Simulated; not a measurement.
**KBaCeBiO6 (F-43m): melt, quench and glass**

Aim: pack the atoms of KBaCeBiO6 (F-43m) at random at 1.22 times the crystal's volume, melt them at 2805 K, quench, and relax to a glass.

All numbers below are computed with an electronic-structure code (DFT PBE, scalar-relativistic, plane waves, PAW).

1 further run of the same task is left out (set aside as unsound or not needed).

## (1) The structure to begin with

The cell holds 10 atoms (BaBiCeKO6): a = 5.860 Å, b = 5.860 Å, c = 5.860 Å, α = 90.00°, β = 90.00°, γ = 90.00°.

As a file:

```
CELL_PARAMETERS angstrom
5.86008 0.00000 0.00000
0.00000 5.86008 0.00000
0.00000 0.00000 5.86008
ATOMIC_POSITIONS crystal
Ba 0.71936 0.15418 0.56592
Bi 0.27161 0.10403 0.20222
Ce 0.82799 0.54463 0.91546
K 0.33083 0.57714 0.65148
O 0.81375 0.87926 0.13326
O 0.32986 0.97319 0.89413
O 0.52421 0.41588 0.17708
O 0.96092 0.41818 0.26174
O 0.12350 0.95811 0.46438
O 0.78635 0.68946 0.57547
```

The host was relaxed before at PBE: a = 8.706 Å, b = 8.706 Å, c = 8.706 Å, α = 90.00°, β = 90.00°, γ = 90.00° (conventional cell), 16.495 Å³/atom.

## (2) Relaxing the overlaps of the random packing

input.yaml reads:

```yaml
crystal:
  lattice:
    - [5.8600752501, 0.0, 0.0]
    - [0.0, 5.8600752501, 0.0]
    - [0.0, 0.0, 5.8600752501]
  atoms:
    - { symbol: Ba, position: [0.7193565325, 0.1541777236, 0.5659197074] }
    - { symbol: Bi, position: [0.2716077997, 0.1040341401, 0.202222806] }
    - { symbol: Ce, position: [0.8279918406, 0.5446285057, 0.9154569398] }
    - { symbol: K, position: [0.3308292599, 0.5771379246, 0.6514762007] }
    - { symbol: O, position: [0.8137486737, 0.8792567476, 0.1332561689] }
    - { symbol: O, position: [0.3298645327, 0.9731900062, 0.8941291299] }
    - { symbol: O, position: [0.5242135467, 0.4158811978, 0.1770777142] }
    - { symbol: O, position: [0.9609218665, 0.4181833568, 0.2617427979] }
    - { symbol: O, position: [0.123497391, 0.9581127164, 0.4643766776] }
    - { symbol: O, position: [0.7863469069, 0.6894613248, 0.5754685353] }
basis:
  ecutwfc: 420
kpoints:
  mp_grid: { grid: [1, 1, 1] }
hamiltonian:
  xc: pbe
scf:
  occupations: { method: gaussian, width: 0.1 }
  convergence: { dr2_threshold: 0.0001 }
output:
  forces: true
  stress: false
  eigenvalues: true
relax:
  adjacent_minimum: "off"
  f_tol: 0.3
  max_steps: 10
```

The run is started by

```sh
$ dft run input.yaml --threads 8 --pin off --max-ram 14336MiB --backend cpu --events-out ev --progress --plain --runs-dir out
```

Log:

```text
Warning: scf.convergence.dr2_threshold = 1e-4 eV is looser than this run's default, which is 1e-7 eV or tighter. The error in the forces grows as the threshold's square root, so leave the key out unless less accurate forces are enough
Warning: RAYON_NUM_THREADS=8 ignored (pool sized by the plan → 8); use --threads N
Engine: dft, aarch64-unknown-linux-gnu
Pseudopotentials: kind: paw
Pseudopotential: Ba, paw, valence charge 10, recommended cutoff 420 eV (normal), Ba.paw
Pseudopotential: Bi, paw, valence charge 15, recommended cutoff 420 eV (normal), Bi.paw
Pseudopotential: Ce, paw, valence charge 12, recommended cutoff 420 eV (normal), Ce.paw
Pseudopotential: K, paw, valence charge 9, recommended cutoff 420 eV (normal), K.paw
Pseudopotential: O, paw, valence charge 6, recommended cutoff 420 eV (normal), O.paw
Functional definition: PBE
  parameter kappa = 0.804
  parameter beta = 0.06672455060314922
  exchange = pbe_x(kappa = kappa, mu = beta*pi^2/3)
  correlation = pbe_c(beta = beta)
Crystal: 10 atoms, lattice volume = 201.238 Å³
Basis set: ecut = 420 eV, 3887 PW (Γ), exchange–correlation on 80×80×80 points (8 copies of the dense FFT grid, shifted against one another)
Bands: 51, of which v1, the nominal top of the filled ones, is band 41 counted from 1 (40 counted from 0)
Symmetry: 1 space group operations
Space group: P1 (ITA 1), of the structure as read, at distance tolerance 5.9e-5 Å
k-points: 1
Non-local potential: Ba, projectors of the file, l = 0: 3, l = 1: 2, l = 2: 2, l = 3: 2
Non-local potential: Bi, projectors of the file, l = 0: 2, l = 1: 2, l = 2: 2, l = 3: 2
Non-local potential: Ce, projectors of the file, l = 0: 3, l = 1: 2, l = 2: 2, l = 3: 3
Non-local potential: K, projectors of the file, l = 0: 3, l = 1: 2, l = 2: 2
Non-local potential: O, projectors of the file, l = 0: 2, l = 1: 2, l = 2: 1
PAW form: soft (Blöchl's): semilocal exchange-correlation on the pseudo side does not see the compensation charge
PAW one-centre angular grid: Ba, 194 points (default); XC on 64 Gauss nodes
PAW one-centre angular grid: Bi, 590 points (default); XC on 64 Gauss nodes
PAW one-centre angular grid: Ce, 590 points (default); XC on 64 Gauss nodes
PAW one-centre angular grid: K, 110 points (default); XC on 64 Gauss nodes
PAW one-centre angular grid: O, 110 points (default); XC on 64 Gauss nodes
Initial density: superposition of atomic densities (neutral atoms: chi_scale 0, normalization atom), corrected by the library's trained network
Initial wavefunctions: pseudopotential atomic-orbital guess
Functional: x = pbe(κ = 0.804, μ = 0.2195149727645171), c = pbe(β = 0.06672455060314922)
SCF iter   1: F=—  HF=-29859.605952 eV  |F-HF|=—  |Δ(HF+E_count)|=         —  Δρ=2.79e-2  dr2=1.14e0  ethr=1.77e-3  ⟨swp⟩=7.0  Hψ=222  notcnv=0
preconditioner: auto → LDOS  [insulator: Δε(μ)=0.273 eV  Ē_g=11.133 eV  σ=0.100 eV  W_gap=0.95  n_scr=32 (ndim 8)  ℏωp=22.8 eV  f_vac=0.056  D(μ)=3.50/eV (n_scr^D=18)  ε∞_Penn≈5.2  β→1.0]
SCF iter   2: F=—  HF=-29859.713281 eV  |F-HF|=—  |Δ(HF+E_count)|=   1.07e-1  Δρ=4.17e-2  dr2=3.74e0  ethr=1.39e-3  ⟨swp⟩=3.0  Hψ=109  notcnv=0  defer=5  recentre
SCF iter   3: F=—  HF=-29859.485066 eV  |F-HF|=—  |Δ(HF+E_count)|=   2.28e-1  Δρ=1.10e-2  dr2=1.90e-1  ethr=1.39e-3  ⟨swp⟩=3.0  Hψ=67  notcnv=0  defer=5
SCF iter   4: F=—  HF=-29859.476906 eV  |F-HF|=—  |Δ(HF+E_count)|=   8.16e-3  Δρ=7.79e-3  dr2=1.60e-1  ethr=2.32e-4  ⟨swp⟩=3.0  Hψ=67  notcnv=0  defer=2
SCF iter   5: F=—  HF=-29859.470416 eV  |F-HF|=—  |Δ(HF+E_count)|=   6.49e-3  Δρ=3.28e-3  dr2=2.43e-2  ethr=1.95e-4  ⟨swp⟩=2.0  Hψ=56  notcnv=0  defer=2
SCF iter   6: F=—  HF=-29859.469426 eV  |F-HF|=—  |Δ(HF+E_count)|=   9.90e-4  Δρ=1.34e-3  dr2=4.20e-3  ethr=2.96e-5  ⟨swp⟩=2.0  Hψ=56  notcnv=0  defer=2
SCF iter   7: F=—  HF=-29859.469304 eV  |F-HF|=—  |Δ(HF+E_count)|=   1.22e-4  Δρ=9.55e-4  dr2=2.05e-3  ethr=5.12e-6  ⟨swp⟩=1.0  Hψ=49  notcnv=0  defer=2
SCF iter   8: F=—  HF=-29859.469229 eV  |F-HF|=—  |Δ(HF+E_count)|=   7.51e-5  Δρ=5.94e-4  dr2=9.15e-4  ethr=2.51e-6  ⟨swp⟩=2.0  Hψ=51  notcnv=0  defer=2
SCF iter   9: F=—  HF=-29859.469194 eV  |F-HF|=—  |Δ(HF+E_count)|=   3.52e-5  Δρ=2.52e-4  dr2=1.56e-4  ethr=1.12e-6  ⟨swp⟩=1.0  Hψ=49  notcnv=0  defer=2
SCF iter  10: F=-29859.469144 eV  HF=-29859.469198 eV  |F-HF|=5.43e-5  |Δ(HF+E_count)|=   4.08e-6  Δρ=1.58e-4  dr2=6.44e-5  ethr=1.22e-7  ⟨swp⟩=9.0  Hψ=252  notcnv=0
SCF 1 converged in 10 iterations: F = -29859.469144 eV  dr2 = 6.44e-5
relax step   1: F+E_penalty+E_count = -29859.46914403 eV  Δ(F+E_penalty+E_count) = +0.000e0 eV  max|allowed force component| = 4.757e0 eV/Å  Δτ_max = 0.0000 Å  (10 SCF iters, accepted)
[... 15 lines left out ...]
relax step   2: F+E_penalty+E_count = -29862.20273239 eV  Δ(F+E_penalty+E_count) = -2.734e0 eV  max|allowed force component| = 3.638e0 eV/Å  Δτ_max = 0.1949 Å  (9 SCF iters, accepted)
[... 24 lines left out ...]
relax step   4: F+E_penalty+E_count = -29865.51535604 eV  Δ(F+E_penalty+E_count) = -1.339e0 eV  max|allowed force component| = 1.754e0 eV/Å  Δτ_max = 0.1946 Å  (8 SCF iters, accepted)
[... 1 line left out ...]
relax step   6: F+E_penalty+E_count = -29866.77296247 eV  Δ(F+E_penalty+E_count) = -4.868e-1 eV  max|allowed force component| = 4.637e-1 eV/Å  Δτ_max = 0.1969 Å  (9 SCF iters, accepted)
[... 1 line left out ...]
relax step   8: F+E_penalty+E_count = -29867.46811978 eV  Δ(F+E_penalty+E_count) = -3.848e-1 eV  max|allowed force component| = 7.325e-1 eV/Å  Δτ_max = 0.1970 Å  (8 SCF iters, accepted)
[... 21 lines left out ...]
relax step  10: F+E_penalty+E_count = -29868.29405312 eV  Δ(F+E_penalty+E_count) = -4.222e-1 eV  max|allowed force component| = 7.077e-1 eV/Å  Δτ_max = 0.1962 Å  (7 SCF iters, accepted)
Step failed. What follows is not a result of the run: it is the report of the last solve that finished, which converged after 7 SCF iterations.
Free energy (F): -29868.294053 eV
Harris-Foulkes:  -29868.294039 eV  (|F-HF|=1.45e-5)
Internal energy: -29868.294053 eV  (E = F + TS)
E sigma→0 (E₀):  -29868.294053 eV
Fermi energy:    6.255612 eV
--- Per-component energies (eV) ---
  E_band       = -412.339691
  E_kinetic    = 2157.136661
  E_local      = -5928.210448  (includes V_loc(G=0)·N_el)
  E_nonlocal   = 868.044337
  E_hartree    = 2141.890346
  E_xc         = -1124.332801
  E_vxc        = -1262.292595  (∫ρ·V_xc dr)
  E_paw        = -23096.199998  (= ΣΔE_a)
  E_vpaw       = -530.737261  (= ΣTr[D̂ρ^β])
  E_aug_tail   = 0.013974  (compensation charges beyond the density's cutoff)
  E_ewald      = -4886.636124
  E_smearing   = -0.000000  (= −TS)
  E_closure    = -0.000000  (closes the sum)
  Σ components = -29868.294053   (vs F -29868.294053, Δ=0.00e0)
--- Forces (eV/Å), atoms counted from 1 ---
  atom   1  Ba     0.27538659    -0.01044823     0.14944605
  atom   2  Bi     0.46002333    -0.58462870    -0.29528250
  atom   3  Ce     0.60128251    -0.23865804     0.03423926
  atom   4  K      0.10603283     0.07000327     0.13374292
  atom   5  O     -0.70740445     0.04547681    -0.22197429
  atom   6  O     -0.29371639     0.35717741     0.35887727
  atom   7  O      0.22938672     0.20596807    -0.22659228
  atom   8  O     -0.18758154     0.07545397    -0.08225693
  atom   9  O     -0.45073237     0.05372889    -0.37757761
  atom  10  O     -0.03009553     0.02561429     0.52500759
  max |Σ_I F_I| component: 2.58e-3 eV/Å
--- Band table (eV) ---
[... 1 line left out ...]
End of that report.
Error: geometry relaxation did not converge after 10 steps: max|allowed force component| = 7.08e-1 eV/Å (threshold 3.0e-1). Raise `relax.max_steps` over both its present limit and 10, loosen `relax.f_tol`, or start from a geometry closer to equilibrium. Where this run's directory can be resumed (`checkpoint.write`), a resume goes on for up to `relax.max_steps` more
```

Run time: 6.2 s. Hardware: 8 threads of Arm Neoverse V1, shared host; peak memory 0.44 GiB.

Step by step:

```tsv
step	energy from step 1 (eV/cell)	largest force component (eV/Å)
1	0.0000	4.7575
2	-2.7336	3.6382
3	-4.7072	1.9989
4	-6.0462	1.7542
5	-6.8170	0.6966
6	-7.3038	0.4637
7	-7.6142	0.5625
8	-7.9990	0.7325
9	-8.4027	0.8964
10	-8.8249	0.7077
```

Step 1 is the start. The run ended unconverged after 10 steps.

Largest move: O10, 1.22 Å.

## (3) The hot run at 2805 K

input.yaml reads:

```yaml
crystal:
  lattice:
    - [5.8600752501, 0.0, 0.0]
    - [0.0, 5.8600752501, 0.0]
    - [0.0, 0.0, 5.8600752501]
  atoms:
    - { symbol: Ba, position: [0.7994035571, 0.1401930803, 0.5391985367] }
    - { symbol: Bi, position: [0.3165201675, 0.1333580145, 0.1371323687] }
    - { symbol: Ce, position: [0.7628052216, 0.6107467647, 1.0668629212] }
    - { symbol: K, position: [0.2779262945, 0.5880284558, 0.5885390294] }
    - { symbol: O, position: [0.655270937, 0.9248355642, 0.1917366163] }
    - { symbol: O, position: [0.3794272096, 1.0782393963, 0.8016963605] }
    - { symbol: O, position: [0.522126401, 0.3899386787, 0.2717557253] }
    - { symbol: O, position: [1.0422308143, 0.3741777889, 0.1480228432] }
    - { symbol: O, position: [0.1658285873, 0.9197033775, 0.3637605165] }
    - { symbol: O, position: [0.7668391289, 0.5548427044, 0.7324216528] }
basis:
  ecutwfc: 420
kpoints:
  mp_grid: { grid: [1, 1, 1] }
hamiltonian:
  xc: pbe
scf:
  occupations: { method: gaussian, width: 0.1 }
  convergence: { dr2_threshold: 1.0e-06 }
output:
  forces: true
  stress: true
  eigenvalues: true
md:
  timestep: 2.0
  n_steps: 240
  ensemble: nvt_langevin
  friction: 0.04
  temperature: 2805
  initial_velocities: maxwell_boltzmann
  seed: 56365
```

The run is started by

```sh
$ dft run input.yaml --threads 8 --pin off --max-ram 14336MiB --backend cpu --events-out ev --progress --plain --runs-dir out
```

Log, cut to the lines that bear on the results:

```text
Warning: md: disabling space-group detection — thermal motion breaks the input geometry's symmetry, so no spatial operation reduces the k-mesh or symmetrises the density; time reversal is kept, so that k and −k are solved as one point where they differ and the mesh holds both, and exact [...]
Warning: scf.convergence.dr2_threshold = 1e-6 eV is looser than this run's default, which is 1e-7 eV or tighter. The error in the forces grows as the threshold's square root, so leave the key out unless less accurate forces are enough
Warning: output.stress: scf.convergence.dr2_threshold = 1e-6 eV is looser than the 1e-9 eV advised for a printed stress (1e-10 eV for each atom of the cell: 10). What an SCF threshold leaves in a stress goes as its square root, and in the free energy as the threshold itself, and one [...]
Warning: RAYON_NUM_THREADS=8 ignored (pool sized by the plan → 8); use --threads N
[...]
md step     0: t =     0.00 fs  T =  2524.5 K  F+E_penalty+E_count = -29868.29408959 eV  E_kin = 3.263169 eV  P_inst = 2.0060 GPa  (11 SCF iters)
[...]
md step     7: t =    14.00 fs  T =  1772.7 K  F+E_penalty+E_count = -29867.18871768 eV  E_kin = 2.291432 eV  P_inst = -0.9711 GPa  (8 SCF iters)
[...]
md step    14: t =    28.00 fs  T =  2083.9 K  F+E_penalty+E_count = -29866.97529585 eV  E_kin = 2.693672 eV  P_inst = 0.6656 GPa  (8 SCF iters)
[...]
md step    21: t =    42.00 fs  T =  1999.1 K  F+E_penalty+E_count = -29867.12974333 eV  E_kin = 2.584061 eV  P_inst = 1.0702 GPa  (8 SCF iters)
[...]
md step    28: t =    56.00 fs  T =  2735.3 K  F+E_penalty+E_count = -29866.60500584 eV  E_kin = 3.535647 eV  P_inst = 0.3127 GPa  (7 SCF iters)
md step    29: t =    58.00 fs  T =  2735.8 K  F+E_penalty+E_count = -29866.45403840 eV  E_kin = 3.536265 eV  P_inst = 0.1502 GPa  (8 SCF iters)
```

## (4) The log goes on: melt, thermostat set to 2805 K

Output, continued, cut to the lines that bear on the results:

```text
md step    30: t =    60.00 fs  T =  2869.5 K  F+E_penalty+E_count = -29866.26516670 eV  E_kin = 3.709172 eV  P_inst = 0.1676 GPa  (10 SCF iters)
[...]
md step    60: t =   120.00 fs  T =  2093.3 K  F+E_penalty+E_count = -29862.91152101 eV  E_kin = 2.705850 eV  P_inst = 3.6407 GPa  (10 SCF iters)
[...]
md step    90: t =   180.00 fs  T =  3016.8 K  F+E_penalty+E_count = -29863.94442564 eV  E_kin = 3.899519 eV  P_inst = 3.4693 GPa  (11 SCF iters)
[...]
md step   120: t =   240.00 fs  T =  3447.9 K  F+E_penalty+E_count = -29864.95280324 eV  E_kin = 4.456754 eV  P_inst = 1.5374 GPa  (9 SCF iters)
[...]
md step   148: t =   296.00 fs  T =  2377.5 K  F+E_penalty+E_count = -29864.61920425 eV  E_kin = 3.073102 eV  P_inst = 0.4910 GPa  (11 SCF iters)
md step   149: t =   298.00 fs  T =  2341.9 K  F+E_penalty+E_count = -29864.56698350 eV  E_kin = 3.027082 eV  P_inst = 0.6493 GPa  (11 SCF iters)
```

## (5) The output, continued: melt, thermostat set to 2805 K

Output, continued, cut to the lines that bear on the results:

```text
md step   150: t =   300.00 fs  T =  2724.2 K  F+E_penalty+E_count = -29864.42485282 eV  E_kin = 3.521264 eV  P_inst = 1.2811 GPa  (14 SCF iters)
[...]
md step   172: t =   344.00 fs  T =  4240.8 K  F+E_penalty+E_count = -29866.27431887 eV  E_kin = 5.481597 eV  P_inst = 4.0764 GPa  (8 SCF iters)
[...]
md step   194: t =   388.00 fs  T =  2061.4 K  F+E_penalty+E_count = -29866.34266126 eV  E_kin = 2.664626 eV  P_inst = 5.1912 GPa  (7 SCF iters)
[...]
  atom   7  O      0.14221854     1.54668829     2.39255761
  atom   8  O      1.13732891    -0.46304972     1.82145145
[...]
--- Stress (GPa, compression-positive) ---
        1.125580      -0.315630      -0.485490
       -0.315637      -0.448818      -4.348150
       -0.485505      -4.348161      -1.528792
  P = ⅓ Tr σ = -0.2840 GPa (-2.840 kbar)
--- Band table (eV) ---
[...]
--- MD trajectory: 240 steps, t = 0.0 → 480.0 fs ---
  final state: T = 2399.2 K   F+E_penalty+E_count = -29866.76495377 eV   E_kin = 3.101236 eV
```

Wall time 2 min (8 threads of Arm Neoverse V1, shared host); peak memory 0.46 GiB.

## (6) Frames and traces

The trajectory, every 13 steps (energies from step 0); msd is the mean square displacement from the start, the centre of mass held:

```tsv
time (fs)	T (K)	potential energy change (meV/atom)	pressure (GPa)	msd O (Å²)	msd K (Å²)	msd Ba (Å²)	msd Ce (Å²)
0.0	2524	0.0	2.0	0.000	0.000	0.000	0.000
26.0	1683	141.1	0.2	0.072	0.066	0.006	0.001
52.0	2727	143.7	0.6	0.207	0.055	0.008	0.021
78.0	2807	299.6	-0.9	0.376	0.091	0.050	0.020
104.0	3030	435.1	1.4	0.491	0.126	0.089	0.074
130.0	1901	459.1	1.4	0.571	0.141	0.131	0.084
156.0	1868	460.6	0.5	0.526	0.269	0.186	0.056
182.0	3646	429.5	4.2	0.656	0.208	0.162	0.064
208.0	3552	290.8	1.9	0.739	0.050	0.204	0.102
234.0	3641	344.3	2.4	0.733	0.151	0.145	0.107
260.0	2416	344.2	1.5	0.418	0.321	0.131	0.174
286.0	2062	381.9	1.0	0.816	0.428	0.109	0.150
312.0	2790	516.4	6.0	1.146	0.585	0.089	0.098
338.0	4346	372.8	4.5	1.642	0.430	0.135	0.044
364.0	2648	192.3	3.9	2.340	0.160	0.111	0.017
390.0	1898	205.1	5.3	2.239	0.263	0.106	0.026
416.0	2225	208.4	7.0	2.171	0.218	0.082	0.025
442.0	3447	136.5	-2.7	2.122	0.096	0.121	0.021
468.0	2804	194.2	-1.4	2.375	0.023	0.189	0.015
480.0	2399	152.9	1.4	2.338	0.018	0.208	0.011
```

time (fs), T (K) and a bar:
```
      0.0       2524 ################
     20.0       1296 
     42.0       1999 #########
     62.0       3144 ########################
     84.0       3379 ###########################
    104.0       3030 #######################
    126.0       1840 #######
    146.0       2509 ################
    166.0       1945 ########
    188.0       3465 ############################
    208.0       3552 #############################
    230.0       2988 ######################
    250.0       3377 ###########################
    272.0       2212 ############
    292.0       2321 #############
    314.0       2469 ###############
    334.0       3336 ##########################
    354.0       2318 #############
    376.0       2565 ################
    396.0       2810 ####################
    418.0       2279 #############
    438.0       3606 ##############################
    460.0       2199 ############
    480.0       2399 ##############
```

Bonds that form or break, judged by distance (formed within 1.15 times the sum of covalent radii and held on average over 12 fs, broken when stretched by half; pairs already stretched at the start don't count as bonds):

```tsv
time (fs)	bond	event
348.0	O7–O10	forms
```

Pair distribution over the second half of the run:

```tsv
r (Å)	g O–O
0.68	0.00
0.84	0.00
1.00	0.00
1.16	0.00
1.32	0.53
1.48	0.96
1.64	0.23
1.80	0.09
1.96	0.03
2.12	0.10
2.28	0.34
2.44	0.60
2.60	0.97
2.76	1.36
```

(Continued in part 2 of 4.)
